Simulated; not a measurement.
Program: an electronic-structure code.

Input:

```yaml
accuracy: low
crystal:
  lattice:
    - [3.7395, 2.159001, 5.545667]
    - [-3.7395, 2.159001, 5.545667]
    - [0.0, -4.318003, 5.545667]
  atoms:
    - { symbol: Cs, position: [0.27182783, 0.31243795, 0.24336716] }
    - { symbol: Cs, position: [0.7316555, 0.75758316, 0.78559429] }
    - { symbol: Te, position: [0.00517339, 0.03650482, 0.035843] }
    - { symbol: H, position: [1.28644151, 0.77471589, -0.26045507] }
    - { symbol: H, position: [-0.11259504, 1.12763676, 0.74357967] }
    - { symbol: H, position: [0.67157756, -0.1289066, 1.2881165] }
    - { symbol: H, position: [0.80628464, 0.37751752, 0.18485736] }
    - { symbol: H, position: [0.15985225, 0.92809401, 0.31381592] }
    - { symbol: H, position: [0.29915352, 0.1634881, 0.74995805] }
    - { symbol: S, position: [0.51667492, 0.55259512, 0.53044968] }
    - { symbol: O, position: [1.12181031, 0.80964697, -0.08220096] }
    - { symbol: O, position: [-0.08295338, 1.23041847, 0.77662349] }
    - { symbol: O, position: [0.75027315, -0.01573207, 1.14968145] }
    - { symbol: O, position: [0.48255968, 0.47949383, 0.38716602] }
    - { symbol: O, position: [0.74007479, 0.586705, 0.44268684] }
    - { symbol: O, position: [0.3296583, 0.78989374, 0.53967066] }
    - { symbol: O, position: [0.51673808, 0.41257275, 0.7560786] }
    - { symbol: O, position: [0.94701147, 0.32754745, 0.08841142] }
    - { symbol: O, position: [0.03331815, 0.90716874, 0.34567979] }
    - { symbol: O, position: [0.29966968, 0.08192199, 0.91109224] }
basis:
  ecutwfc: 420.0
kpoints:
  mp_grid: { grid: [2, 2, 2] }
hamiltonian:
  xc: pbe
  dispersion: d3bj
scf:
  occupations: { method: fermi_dirac, width: 0.05 }
  lower_state_search: "off"
  max_iter: 66
md:
  timestep: 0.5
  n_steps: 25
  ensemble: nvt_langevin
  temperature: 910.0
  initial_velocities: maxwell_boltzmann
  seed: 361307
  pressure: 1.0
```

Launched with:

```bash
$ dft run input.yaml --threads 1 --pin off --max-ram 3072MiB --backend cpu --events-out ev --progress --plain --runs-dir out
```

Q: Does this input run?

A: The program refused the input.

```
Error: invalid value for `md.pressure`: only applies to ensemble: npt_langevin — drop it or switch ensemble
```

Timing: the PBE-D3(BJ) dynamics run behind this (20 atoms in its input) lasted 0.02 s of wall time on one thread of AMD EPYC 9R45 (Zen 5). The host was shared, so the time is rough. The program was a development build.
